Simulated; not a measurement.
# AlGaN₂: a normal mode against strain, part 2 of 2

How does the energy of AlGaN2 (P-4m2, No. 115; 4 atoms in the cell) change over two coordinates at once? A grid of runs gives the map.

DFT PBE, scalar-relativistic, plane waves, PAW.

## 7. Grid point (−0.10 Å, 0.00 %)

input.yaml

```yaml
crystal:
  lattice:
    - [3.1683109797, 0.0, 0.0]
    - [0.0, 3.1683109797, 0.0]
    - [0.0, 0.0, 4.4628929242]
  atoms:
    - { symbol: Al, position: [0.4684374417, 0.5, 0.5] }
    - { symbol: Ga, position: [0.0172238109, 0.0, 0.0] }
    - { symbol: "N", position: [0.5019018598, 0.0, 0.738273925] }
    - { symbol: "N", position: [-0.0268386335, 0.5, 0.261726075] }
basis:
  ecutwfc: 520.0
kpoints:
  mp_grid: { grid: [8, 8, 6] }
hamiltonian:
  xc: pbe
  pseudopotentials: { kind: paw }
scf:
  occupations: { method: gaussian, width: 0.05 }
output:
  forces: true
  stress: true
  eigenvalues: true
```

Launch:

```sh
dft run input.yaml --threads 1 --pin off --max-ram 2048MiB --backend cpu --events-out ev --progress --plain --runs-dir out
```

Log, cut to the lines that bear on the results:

```text
Warning: RAYON_NUM_THREADS=1 ignored (pool sized by the plan → 1); use --threads N
[...]
Pseudopotentials: kind: paw
Pseudopotential: Al, paw, valence charge 3, recommended cutoff 420 eV (normal), Al.paw
Pseudopotential: Ga, paw, valence charge 13, recommended cutoff 420 eV (normal), Ga.paw
Pseudopotential: N, paw, valence charge 5, recommended cutoff 420 eV (normal), N.paw
Functional definition: PBE
[...]
Crystal: 4 atoms, lattice volume = 44.799 Å³
Basis set: ecut = 520 eV, 1229 PW (Γ), exchange–correlation on 48×48×72 points (8 copies of the dense FFT grid, shifted against one another)
Bands: 17, of which v1, the nominal top of the filled ones, is band 13 counted from 1 (12 counted from 0)
Symmetry: 2 space group operations
Space group: Pm (ITA 6), of the structure as read, at distance tolerance 3.6e-5 Å
k-points: 130 of 384 (time reversal used)
[...]
SCF iter   6: F=-5092.055489 eV  HF=-5092.055489 eV  |F-HF|=3.99e-10  |Δ(HF+E_count)|=   2.60e-8  Δρ=2.17e-6  dr2=8.60e-10  ethr=1.43e-10  ⟨swp⟩=2.2  Hψ=8140  notcnv=0
[...]
SCF converged after 6 iterations
Free energy (F): -5092.055489 eV
[...]
E sigma→0 (E₀):  -5092.055489 eV
Fermi energy:    9.398063 eV
[...]
--- Forces (eV/Å), atoms counted from 1 ---
  atom   1  Al     0.61745935     0.00000000     0.02841820
  atom   2  Ga    -0.87675076     0.00000000     0.09938438
  atom   3  N     -0.01856536     0.00000000    -0.07320847
  atom   4  N      0.27786336     0.00000000    -0.05459298
[...]
--- Stress (GPa, compression-positive) ---
       -0.261965       0.000000      -1.166040
        0.000000      -0.241098       0.000000
       -1.166003       0.000000       0.408690
  P = ⅓ Tr σ = -0.0315 GPa (-0.315 kbar)
--- Band table (eV; the first three rows and the last of 130) ---
  k-point 0: bands = ["-7.2310", "-5.9306", "-4.9607", "-4.9596", "-4.9178", "-4.7840", "-3.6394", "2.6485", "5.8333", "5.8449", "7.8676", "8.0590", "8.0986", "10.6976", "11.6143", "15.5479", "19.1290"]
[...]
```

It took 20 s on 1 thread of Arm Neoverse N1, shared host; peak memory 0.42 GiB.

Energy on the map's scale: 67 meV.

## 8. The run at (−0.10 Å, −2.67 %)

Edit input.yaml of step 7 so:

```diff
@@ -2,4 +2,4 @@
   lattice:
-    - [3.1683109797, 0.0, 0.0]
-    - [0.0, 3.1683109797, 0.0]
+    - [3.0837170765, 0.0, 0.0]
+    - [0.0, 3.0837170765, 0.0]
     - [0.0, 0.0, 4.4628929242]
```

Launch:

```sh
dft run input.yaml --threads 1 --pin off --max-ram 2048MiB --backend cpu --events-out ev --progress --plain --runs-dir out
```

Log, cut to the lines that bear on the results:

```text
[...]
SCF converged after 6 iterations
Free energy (F): -5091.972944 eV
[...]
E sigma→0 (E₀):  -5091.972944 eV
Fermi energy:    10.317791 eV
[...]
--- Forces (eV/Å), atoms counted from 1 ---
  atom   1  Al     0.62373663     0.00000000     0.03555595
  atom   2  Ga    -0.91738751     0.00000000     0.11532030
  atom   3  N      0.09937917     0.00000000    -0.03593334
  atom   4  N      0.19426436     0.00000000    -0.11494261
[...]
--- Stress (GPa, compression-positive) ---
       12.027171       0.000000      -1.525225
        0.000000      11.901953       0.000000
       -1.525183       0.000000       9.006323
  P = ⅓ Tr σ = 10.9785 GPa (109.785 kbar)
--- Band table (eV; the first three rows and the last of 130) ---
  k-point 0: bands = ["-6.9179", "-5.3948", "-4.2488", "-4.2464", "-4.2058", "-4.0472", "-3.0439", "2.9732", "6.5537", "6.5679", "8.4616", "8.8024", "8.8414", "11.7942", "12.4734", "16.8496", "20.2477"]
[...]
```

Run time: 19 s. Hardware: 1 thread of Arm Neoverse N1, shared host; peak memory 0.41 GiB.

On the map this point reads 149 meV.

## 9. The run at (−0.10 Å, 2.67 %)

Edit input.yaml of step 8 so:

```diff
@@ -2,4 +2,4 @@
   lattice:
-    - [3.0837170765, 0.0, 0.0]
-    - [0.0, 3.0837170765, 0.0]
+    - [3.2529048829, 0.0, 0.0]
+    - [0.0, 3.2529048829, 0.0]
     - [0.0, 0.0, 4.4628929242]
```

Launch:

```sh
dft run input.yaml --threads 1 --pin off --max-ram 2048MiB --backend cpu --events-out ev --progress --plain --runs-dir out
```

Log, cut to the lines that bear on the results:

```text
Warning: RAYON_NUM_THREADS=1 ignored (pool sized by the plan → 1); use --threads N
[...]
Pseudopotentials: kind: paw
Pseudopotential: Al, paw, valence charge 3, recommended cutoff 420 eV (normal), Al.paw
Pseudopotential: Ga, paw, valence charge 13, recommended cutoff 420 eV (normal), Ga.paw
Pseudopotential: N, paw, valence charge 5, recommended cutoff 420 eV (normal), N.paw
Functional definition: PBE
[...]
Crystal: 4 atoms, lattice volume = 47.224 Å³
Basis set: ecut = 520 eV, 1273 PW (Γ), exchange–correlation on 50×50×72 points (8 copies of the dense FFT grid, shifted against one another)
Bands: 17, of which v1, the nominal top of the filled ones, is band 13 counted from 1 (12 counted from 0)
Symmetry: 2 space group operations
Space group: Pm (ITA 6), of the structure as read, at distance tolerance 3.6e-5 Å
k-points: 130 of 384 (time reversal used)
[...]
SCF iter   6: F=-5091.974791 eV  HF=-5091.974791 eV  |F-HF|=4.20e-10  |Δ(HF+E_count)|=   2.10e-8  Δρ=3.62e-6  dr2=2.01e-9  ethr=1.20e-10  ⟨swp⟩=2.0  Hψ=8208  notcnv=0
[...]
SCF converged after 6 iterations
Free energy (F): -5091.974791 eV
[...]
E sigma→0 (E₀):  -5091.974791 eV
Fermi energy:    8.544060 eV
[...]
--- Forces (eV/Å), atoms counted from 1 ---
  atom   1  Al     0.60431588     0.00000000     0.02234626
  atom   2  Ga    -0.83002088     0.00000000     0.08522248
  atom   3  N     -0.12361806     0.00000000    -0.10919388
  atom   4  N      0.34932764     0.00000000     0.00162689
[...]
--- Stress (GPa, compression-positive) ---
      -10.068532       0.000000      -0.857762
        0.000000      -9.927728       0.000000
       -0.857730       0.000000      -6.077072
  P = ⅓ Tr σ = -8.6911 GPa (-86.911 kbar)
--- Band table (eV; the first three rows and the last of 130) ---
  k-point 0: bands = ["-7.5197", "-6.4477", "-5.6358", "-5.6354", "-5.5961", "-5.4795", "-4.1988", "2.3484", "5.1785", "5.1875", "7.3154", "7.3779", "7.4180", "9.6701", "10.8394", "14.3210", "18.0959"]
[...]
```

Run time: 23 s. Hardware: 1 thread of Arm Neoverse N1, shared host; peak memory 0.42 GiB.

That is 147 meV from the zero.

## 10. The map

28 points were computed, 21 more follow by symmetry. Energies in meV, from the relaxed high-symmetry cell:

```
equal normal strain along x and y (%) ↓, amplitude of mode 4 (250 cm⁻¹), largest displacement in the unstrained cell (Å) →  −0.15  −0.10  −0.05  0.00  0.05  0.10  0.15
                                                                                                                      4.00    329    240    187   169   187   240   329
                                                                                                                      2.67    235    147     95    77    95   147   235
                                                                                                                      1.33    174     88     37    20    37    88   174
                                                                                                                      0.00    150     67     17     0    17    67   150
                                                                                                                     −1.33    167     86     37    21    37    86   167
                                                                                                                     −2.67    227    149    102    87   102   149   227
                                                                                                                     −4.00    336    260    215   201   215   260   336
```

On the same grid, pressure (GPa):

```
equal normal strain along x and y (%) ↓, amplitude of mode 4 (250 cm⁻¹), largest displacement in the unstrained cell (Å) →  −0.15  −0.10  −0.05   0.00   0.05   0.10   0.15
                                                                                                                      4.00  −12.2  −12.3  −12.3  −12.3  −12.3  −12.3  −12.2
                                                                                                                      2.67   −8.7   −8.7   −8.7   −8.7   −8.7   −8.7   −8.7
                                                                                                                      1.33   −4.6   −4.6   −4.6   −4.6   −4.6   −4.6   −4.6
                                                                                                                      0.00   −0.1    0.0    0.0    0.0    0.0    0.0   −0.1
                                                                                                                     −1.33    5.1    5.1    5.2    5.2    5.2    5.1    5.1
                                                                                                                     −2.67   10.9   11.0   11.0   11.1   11.0   11.0   10.9
                                                                                                                     −4.00   17.4   17.5   17.6   17.6   17.6   17.5   17.4
```

The band gap on the k-mesh (eV) at each point:

| equal normal strain along x and y (%) ↓, amplitude of mode 4 (250 cm⁻¹), largest displacement in the unstrained cell (Å) → | −0.15 | −0.10 | −0.05 | 0.00 | 0.05 | 0.10 | 0.15 |
| --- | --- | --- | --- | --- | --- | --- | --- |
| 4.00 | 2.02 | 2.08 | 2.12 | 2.13 | 2.12 | 2.08 | 2.02 |
| 2.67 | 2.19 | 2.25 | 2.29 | 2.30 | 2.29 | 2.25 | 2.19 |
| 1.33 | 2.37 | 2.42 | 2.46 | 2.47 | 2.46 | 2.42 | 2.37 |
| 0.00 | 2.54 | 2.60 | 2.63 | 2.65 | 2.63 | 2.60 | 2.54 |
| −1.33 | 2.71 | 2.77 | 2.81 | 2.82 | 2.81 | 2.77 | 2.71 |
| −2.67 | 2.89 | 2.95 | 2.99 | 3.00 | 2.99 | 2.95 | 2.89 |
| −4.00 | 3.07 | 3.13 | 3.17 | 3.18 | 3.17 | 3.13 | 3.07 |

## 11. Results

This closing draws on all 2 parts.

| quantity | value |
| --- | --- |
| lowest point | (0.00 Å, 0.00 %), 0 meV |
| highest computed point | (−0.15 Å, −4.00 %), 336 meV above the lowest |
| pressure (GPa) | −12.3 at (0.00 Å, 4.00 %) to 17.6 at (0.00 Å, −4.00 %); 0.0 at the lowest point |
| band gap on the k-mesh (eV) | 2.02 at (−0.15 Å, 4.00 %) to 3.18 at (0.00 Å, −4.00 %); 2.65 at the lowest point |
| time for all points | 8.8 min on 1 thread, shared host |

What this shows: The lowest computed point is at (0.00 Å, 0.00 %), which is the relaxed high-symmetry cell itself. No other kind of well shows on this grid. The highest computed point, (−0.15 Å, −4.00 %), lies 336 meV above the lowest. Round the minimum the two coordinates are nearly uncoupled.

The gaps are Kohn-Sham values of a semilocal functional, not quasiparticle or optical gaps. Such gaps usually fall short of the measured ones.
